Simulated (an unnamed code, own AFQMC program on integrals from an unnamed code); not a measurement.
# AlGeH2 (doublet): AFQMC on the coupled-cluster ladder at scale of all distances = 1.510, cc-pVDZ

How near does AFQMC come to the top of the ladder for AlGeH2 (doublet)?

Method: cc-pVDZ, frozen cores; program: unnamed code, Gaussian basis, and an in-house AFQMC program on its integrals; all values are calculated.

Plan: PBE (unrestricted); r2SCAN (unrestricted); PBE0 (unrestricted); B3LYP (unrestricted); wB97M-V (unrestricted); B2PLYP (unrestricted); CCSD(T) on UHF; CCSDT(Q) on UHF; Phaseless AFQMC, CISD trial on UHF; Phaseless AFQMC, single-determinant trial on UHF.

4 further runs of the same task are left out: 4 that didn't finish.

**1. The system**

The geometry derives from a PBE0/def2-TZVP stationary point (not a proven minimum). All distances are scaled together. No spin-orbit coupling is included. The filled d shell of Ge may be among the frozen orbitals whatever the setting's name suggests; the logs give the count.

4 atoms, charge 0, spin multiplicity 2.

Atoms are counted from 1 here; the program's logs count them from 0.

No contacts short enough for the rule that draws bonds.

Coordinates:

```xyz
4
charge 0, multiplicity 2
Ge    0.0000    0.0050    1.0163
Al    0.0000   -0.1110   -2.5322
H     0.0000    2.0454   -0.6093
H     0.0000    0.5643   -4.8470
```

**2. PBE (unrestricted)**

in.yaml

```yaml
crystal:
  periodic: [false, false, false]
  atoms:
    - {symbol: Ge, position_ang: [0.000000, 0.005010, 1.016274]}
    - {symbol: Al, position_ang: [0.000000, -0.110979, -2.532194]}
    - {symbol: H, position_ang: [0.000000, 2.045435, -0.609348]}
    - {symbol: H, position_ang: [0.000000, 0.564300, -4.846960]}
basis:
  gaussian: {orbitals: cc-pVDZ}
magnetization: {spin_polarized: true, initial_magnetization: 1}
hamiltonian: {xc: {name: PBE}}
output: {orbitals: {seedname: orbitals}}
```

Command:

```
$ dft run in.yaml --threads 1 --pin off --events-out ev --progress --plain --max-ram 1382MiB
```

The program printed:

```text
Functional definition: PBE
  name "PBE"
  cite "Perdew, Burke & Ernzerhof, Phys. Rev. Lett. 77, 3865 (1996) doi:10.1103/PhysRevLett.77.3865"
  parent pbe
  parameter kappa = 0.804
  parameter beta = 0.06672455060314922
  exchange = pbe_x(kappa = kappa, mu = beta*pi^2/3)
  correlation = pbe_c(beta = beta)
596 factors; integrals over basis functions are off by at most 1.1e-3 eV
mean field evaluation 1: about -63125.5262 eV, gradient 1.5e1 eV
mean field evaluation 2: about -63085.7903 eV, gradient 4.4e1 eV
mean field evaluation 4: about -63127.8065 eV, gradient 7.7e0 eV
mean field evaluation 8: about -63128.6984 eV, gradient 7.6e-1 eV
mean field evaluation 16: about -63128.7114 eV, gradient 4.1e-3 eV
mean field evaluation 32: about -63126.8077 eV, gradient 5.1e0 eV
mean field evaluation 64: about -63127.3581 eV, gradient 6.5e0 eV
mean field evaluation 96: about -63128.6709 eV, gradient 5.6e-1 eV
mean field -63128.71137355 eV, -2319.9373528004 hartree, gradient 1.1e-5 eV, S^2 0.914181; 10 other end points of the search recorded, 0 dependent functions left out
reference -63128.71141152 eV, -2319.9373541961 hartree; 24, 23 occupied and 31, 32 virtual orbitals, 596 factors
Total energy: -63128.71141152 eV, -2319.9373541961 hartree
```

Wall time 8.5 s (1 thread of Intel Xeon Platinum 8259CL at 2.50GHz (Skylake/Cascade Lake), shared host).

From the report: ⟨S²⟩ of the determinant 0.914 (pure doublet: 0.75).

**3. r2SCAN (unrestricted)**

Changes to in.yaml since step 2:

```diff
@@ -10,3 +10,2 @@
 magnetization: {spin_polarized: true, initial_magnetization: 1}
-hamiltonian: {xc: {name: PBE}}
-output: {orbitals: {seedname: orbitals}}
+hamiltonian: {xc: {name: r2SCAN}}
```

The command is unchanged.

The program printed, cut to the lines that bear on the results:

```text
Functional definition: r2SCAN
  name "r2SCAN"
  cite "Furness, Kaplan, Ning, Perdew & Sun, J. Phys. Chem. Lett. 11, 8208 (2020) doi:10.1021/acs.jpclett.0c02405"
  cite "Furness, Kaplan, Ning, Perdew & Sun, J. Phys. Chem. Lett. 11, 9248 (2020) doi:10.1021/acs.jpclett.0c03077"
  parent r2scan
[...]
596 factors; integrals over basis functions are off by at most 1.1e-3 eV
[...]
mean field -63139.52852324 eV, -2320.3348757193 hartree, gradient 2.2e-5 eV, S^2 1.202864; 10 other end points of the search recorded, 0 dependent functions left out
reference -63139.52853733 eV, -2320.3348762373 hartree; 24, 23 occupied and 31, 32 virtual orbitals, 596 factors
Total energy: -63139.52853733 eV, -2320.3348762373 hartree
```

Wall time 26 s (1 thread of Intel Xeon Platinum 8259CL at 2.50GHz (Skylake/Cascade Lake), shared host).

From the report: ⟨S²⟩ of the determinant 1.203 (pure doublet: 0.75).

**4. PBE0 (unrestricted)**

Changes to in.yaml since step 3:

```diff
@@ -10,2 +10,3 @@
 magnetization: {spin_polarized: true, initial_magnetization: 1}
-hamiltonian: {xc: {name: r2SCAN}}
+hamiltonian: {xc: {name: PBE0}}
+output: {orbitals: {seedname: orbitals}}
```

Launched as before.

The program printed, cut to the lines that bear on the results:

```text
Functional definition: PBE0
  name "PBE0"
  cite "Adamo & Barone, J. Chem. Phys. 110, 6158 (1999) doi:10.1063/1.478522"
  cite "Perdew, Burke & Ernzerhof, Phys. Rev. Lett. 77, 3865 (1996) doi:10.1103/PhysRevLett.77.3865"
  parent pbe
[...]
596 factors; integrals over basis functions are off by at most 1.1e-3 eV
[...]
mean field -63130.37516921 eV, -2319.9984961633 hartree, gradient 1.9e-5 eV, S^2 1.097006; 9 other end points of the search recorded, 0 dependent functions left out
reference -63130.37519792 eV, -2319.9984972184 hartree; 24, 23 occupied and 31, 32 virtual orbitals, 596 factors
Total energy: -63130.37519792 eV, -2319.9984972184 hartree
```

It took 13 s on 1 thread of Intel Xeon Platinum 8259CL at 2.50GHz (Skylake/Cascade Lake), shared host.

From the report: ⟨S²⟩ of the determinant 1.097 (pure doublet: 0.75).

**5. B3LYP (unrestricted)**

Changes to in.yaml since step 4:

```diff
@@ -10,3 +10,2 @@
 magnetization: {spin_polarized: true, initial_magnetization: 1}
-hamiltonian: {xc: {name: PBE0}}
-output: {orbitals: {seedname: orbitals}}
+hamiltonian: {xc: {name: B3LYP}}
```

Launched as before.

The program printed, cut to the lines that bear on the results:

```text
Functional definition: B3LYP
  name "B3LYP"
  cite "Stephens, Devlin, Chabalowski & Frisch, J. Phys. Chem. 98, 11623 (1994) doi:10.1021/j100096a001"
  cite "Becke, Phys. Rev. A 38, 3098 (1988) doi:10.1103/PhysRevA.38.3098"
  cite "Lee, Yang & Parr, Phys. Rev. B 37, 785 (1988) doi:10.1103/PhysRevB.37.785"
  cite "Vosko, Wilk & Nusair, Can. J. Phys. 58, 1200 (1980) doi:10.1139/p80-159"
[...]
596 factors; integrals over basis functions are off by at most 1.1e-3 eV
[...]
mean field -63142.88314802 eV, -2320.4581559062 hartree, gradient 2.7e-5 eV, S^2 0.974327; 8 other end points of the search recorded, 0 dependent functions left out
reference -63142.88338890 eV, -2320.4581647586 hartree; 24, 23 occupied and 31, 32 virtual orbitals, 596 factors
Total energy: -63142.88338890 eV, -2320.4581647586 hartree
```

Run time: 9 s. Hardware: 1 thread of Intel Xeon Platinum 8259CL at 2.50GHz (Skylake/Cascade Lake), shared host.

From the report: ⟨S²⟩ of the determinant 0.974 (pure doublet: 0.75).

**6. wB97M-V (unrestricted)**

Changes to in.yaml since step 5:

```diff
@@ -10,2 +10,3 @@
 magnetization: {spin_polarized: true, initial_magnetization: 1}
-hamiltonian: {xc: {name: B3LYP}}
+hamiltonian: {xc: {name: wB97M-V}}
+output: {orbitals: {seedname: orbitals}}
```

The command is unchanged.

The program printed, cut to the lines that bear on the results:

```text
Functional definition: wB97M-V
  name "wB97M-V"
  cite "Mardirossian & Head-Gordon, J. Chem. Phys. 144, 214110 (2016) doi:10.1063/1.4952647"
  cite "Becke, J. Chem. Phys. 107, 8554 (1997) doi:10.1063/1.475007"
  cite "Vydrov & Van Voorhis, J. Chem. Phys. 133, 244103 (2010) doi:10.1063/1.3521275"
  # Of w^i u^j: cxij and so on, Table III.
[...]
  gx(w, u) = 1 - cx + cx01*u + cx10*w
  gss(w, u) = css00 + css04*u^4 + css10*w + css20*w^2 + css43*w^4*u^3
  gos(w, u) = cos00 + cos10*w + (cos20 + cos21*u)*w^2 + (cos60 + cos61*u)*w^6
[...]
      + integral(e_c_pw_mod_opposite_spin*gos(b97_w_opposite, b97_u_opposite)) + vv10(b, c)
596 factors; integrals over basis functions are off by at most 1.1e-3 eV
188 factors; integrals over basis functions are off by at most 1.5e-5 eV
[...]
mean field -63136.78394698 eV, -2320.2340144022 hartree, gradient 2.1e-5 eV, S^2 0.881174; 5 other end points of the search recorded, 0 dependent functions left out
reference -63136.78398967 eV, -2320.2340159710 hartree; 24, 23 occupied and 31, 32 virtual orbitals, 596 factors
Total energy: -63136.78398967 eV, -2320.2340159710 hartree
```

Run time: 25 s. Hardware: 1 thread of Intel Xeon Platinum 8259CL at 2.50GHz (Skylake/Cascade Lake), shared host; peak memory 0.27 GiB.

From the report: ⟨S²⟩ of the determinant 0.881 (pure doublet: 0.75).

**7. B2PLYP (unrestricted)**

Changes to in.yaml since step 6:

```diff
@@ -10,3 +10,3 @@
 magnetization: {spin_polarized: true, initial_magnetization: 1}
-hamiltonian: {xc: {name: wB97M-V}}
-output: {orbitals: {seedname: orbitals}}
+hamiltonian: {xc: {name: B2PLYP}}
+correlation: {electrons: outside_noble_gas}
```

Same command.

The program printed, cut to the lines that bear on the results:

```text
Functional definition: B2PLYP
  name "B2PLYP"
  cite "Grimme, J. Chem. Phys. 124, 034108 (2006) doi:10.1063/1.2148954"
  cite "Becke, Phys. Rev. A 38, 3098 (1988) doi:10.1103/PhysRevA.38.3098"
  cite "Lee, Yang & Parr, Phys. Rev. B 37, 785 (1988) doi:10.1103/PhysRevB.37.785"
[...]
596 factors; integrals over basis functions are off by at most 1.1e-3 eV
[...]
mean field -63124.74504147 eV, -2319.7915927850 hartree, gradient 2.2e-6 eV, S^2 1.354527; 9 other end points of the search recorded, 0 dependent functions left out
19 core orbitals not correlated: weight in the atoms' cores, before any rotation towards them, 1.000 or more for the frozen orbitals, at most 0.000 for the correlated occupied ones
reference -63124.74519497 eV, -2319.7915984260 hartree; 5, 4 occupied and 31, 32 virtual orbitals, 596 factors
second order -4.19279434 eV of doubles, -0.00000000 eV of singles
Total energy: -63125.87724944 eV, -2319.8332006605 hartree
```

Run time: 14 s. Hardware: 1 thread of Intel Xeon Platinum 8259CL at 2.50GHz (Skylake/Cascade Lake), shared host.

From the report: ⟨S²⟩ of the determinant 1.355 (pure doublet: 0.75). The determinant is far from a pure spin state, so its energy mixes those of several spin states (harmless only where they are near-degenerate, as at dissociation).

**8. CCSD(T) on UHF**

Changes to in.yaml since step 7:

```diff
@@ -10,3 +10,2 @@
 magnetization: {spin_polarized: true, initial_magnetization: 1}
-hamiltonian: {xc: {name: B2PLYP}}
-correlation: {electrons: outside_noble_gas}
+correlation: {method: ccsd_t, electrons: outside_noble_gas, hamiltonian_folder: ham}
```

Launched as before.

The program printed, cut to the lines that bear on the results:

```text
Functional definition: HF
  name "HF"
  cite "Fock, Z. Phys. 61, 126 (1930) doi:10.1007/BF01340294"
  parent pbe
[...]
596 factors; integrals over basis functions are off by at most 1.1e-3 eV
[...]
mean field -63081.89019065 eV, -2318.2167060655 hartree, gradient 2.3e-6 eV, S^2 1.972752; 32 other end points of the search recorded, 0 dependent functions left out
determinant -63081.89019065 eV, -2318.2167060655 hartree, with singles and doubles -63085.99166506 eV, -2318.3674324699 hartree
determinant -63081.74480922 eV, -2318.2113633965 hartree, with singles and doubles -63085.98957312 eV, -2318.3673555924 hartree
determinant -63081.56039735 eV, -2318.2045863854 hartree, with singles and doubles -63085.93445665 eV, -2318.3653300996 hartree
determinant -63081.54549146 eV, -2318.2040386040 hartree, with singles and doubles -63085.93107150 eV, -2318.3652056975 hartree
[...]
determinant -63081.22354798 eV, -2318.1922073992 hartree, with singles and doubles -63085.62793290 eV, -2318.3540655596 hartree
determinant -63081.71791284 eV, -2318.2103749727 hartree, with singles and doubles -63085.99471439 eV, -2318.3675445308 hartree
determinant -63081.71791284 eV, -2318.2103749727 hartree, with singles and doubles -63086.09429681 eV, -2318.3712041173 hartree
determinant -63081.22778212 eV, -2318.1923630012 hartree, with singles and doubles -63086.08123300 eV, -2318.3707240310 hartree
19 core orbitals not correlated: weight in the atoms' cores, before any rotation towards them, 1.000 or more for the frozen orbitals, at most 0.000 for the correlated occupied ones
reference -63081.89019065 eV, -2318.2167060655 hartree; 5, 4 occupied and 31, 32 virtual orbitals, 596 factors
second order -2.62759734 eV of doubles, -0.00000000 eV of singles
cycle   1  -4.17633267 eV  change    1.2e-6 eV  update   4.0e-6
perturbative correction -0.21116617 eV, -0.0077602136 hartree
Total energy: -63086.27768949 eV, -2318.3779436738 hartree
```

It took 68 s on 1 thread of Intel Xeon Platinum 8259CL at 2.50GHz (Skylake/Cascade Lake), shared host.

From the report: ⟨S²⟩ of the determinant 1.973 (pure doublet: 0.75); correlation -4.3875 eV; T1 0.105; largest double amplitude 0.14. The determinant is far from a pure spin state, so its energy mixes those of several spin states (harmless only where they are near-degenerate, as at dissociation).

This run also writes the integrals to the folder ham.

[end of part 1 of 2]
